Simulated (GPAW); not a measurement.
## Nd2Si3: single point with PBE

Crystal: Nd2Si3.

```
CELL_PARAMETERS angstrom
4.05999 0.00000 0.00000
-2.03000 3.51606 0.00000
0.00000 0.00000 8.25259
ATOMIC_POSITIONS crystal
Nd 0.00000 0.00000 0.75353
Nd 0.00000 0.00000 0.24647
Si 0.66667 0.33333 0.50000
Si 0.66667 0.33333 0.00000
Si 0.33333 0.66667 0.50000
```

The cell comes from a database or a generator and needn't be the stable form of this composition.

```yaml
Program: GPAW 26.7.0
Task: single point
Functional: PBE
Potentials_or_basis: GPAW PAW data sets (gpaw-data 1.2.1)
Cutoff: 800 eV
Basis: pw
k_mesh: 8 × 8 × 4
Occupations: gaussian, width 0.05 eV
Spin: collinear spin, ferromagnetic start
Starting_moments: "[3.0, 3.0, 0.0, 0.0, 0.0] μB"
Maxiter: 150
```

- Pressure: -1.2 GPa
- Largest force: 0.229 eV/Å
- Band gap on the k mesh: none (metal or under the smearing width)
- Net moment: 7.13 μB per cell
- Site moments: Nd +3.14; Si -0.00, +0.04, -0.01 μB

Forces in eV/Å, atoms in the order of the input:
```
Nd   0.000  0.000  0.229
Nd   0.000  0.000 -0.229
Si   0.000  0.000  0.000
Si   0.000  0.000  0.000
Si   0.000  0.000  0.000
```

Stress tensor (GPa, compression positive):
```
-1.36  0.00  0.00
 0.00 -1.36  0.00
 0.00  0.00 -0.79
```

Levels at points of the mesh, in eV from the Fermi level:
Spin up:
| k point | band 21 | band 22 | band 23 | band 24 | band 25 | band 26 | band 27 | band 28 |
| --- | --- | --- | --- | --- | --- | --- | --- | --- |
| (0.00, 0.00, 0.00) | -0.20 | -0.09 | -0.06 | -0.06 | 0.07 | 0.07 | 0.13 | 0.13 |
| (0.00, 0.00, 0.50) | -0.22 | -0.09 | -0.01 | -0.01 | 0.10 | 0.10 | 0.13 | 0.13 |
| (0.50, 0.50, 0.00) | -0.05 | -0.03 | -0.02 | 0.02 | 0.03 | 0.04 | 0.04 | 0.06 |
| (0.50, 0.50, 0.50) | -0.04 | -0.04 | -0.04 | 0.02 | 0.03 | 0.03 | 0.04 | 0.04 |
Spin down:
```csv
k point,band 12,band 13,band 14,band 15,band 16,band 17,band 18,band 19,band 20,band 21
"(0.00, 0.00, 0.00)",-2.63,-2.63,-0.46,-0.23,-0.20,0.07,0.07,0.99,0.99,1.77
"(0.00, 0.00, 0.50)",-2.62,-2.62,-1.88,-0.43,0.30,0.30,0.58,0.58,1.44,1.45
"(0.50, 0.50, 0.00)",-3.75,-2.13,-2.00,-1.93,-1.14,0.11,0.37,1.82,1.98,2.03
"(0.50, 0.50, 0.50)",-3.73,-2.47,-1.89,-1.30,-0.79,-0.41,0.18,1.66,1.88,2.11
```

Wall time 12 min on 1 thread of Arm Neoverse V1, on a shared host, peak memory 0.55 GiB.

Caveat: one-centre terms of the f shell are cut off; the magnetic or orbital state may not be the lowest; spin-orbit coupling is left out, which moves the levels of the heavy elements; without U or exact exchange the f levels are misplaced, which can shift volumes. The state reached can hang on the start; a lower one may exist.
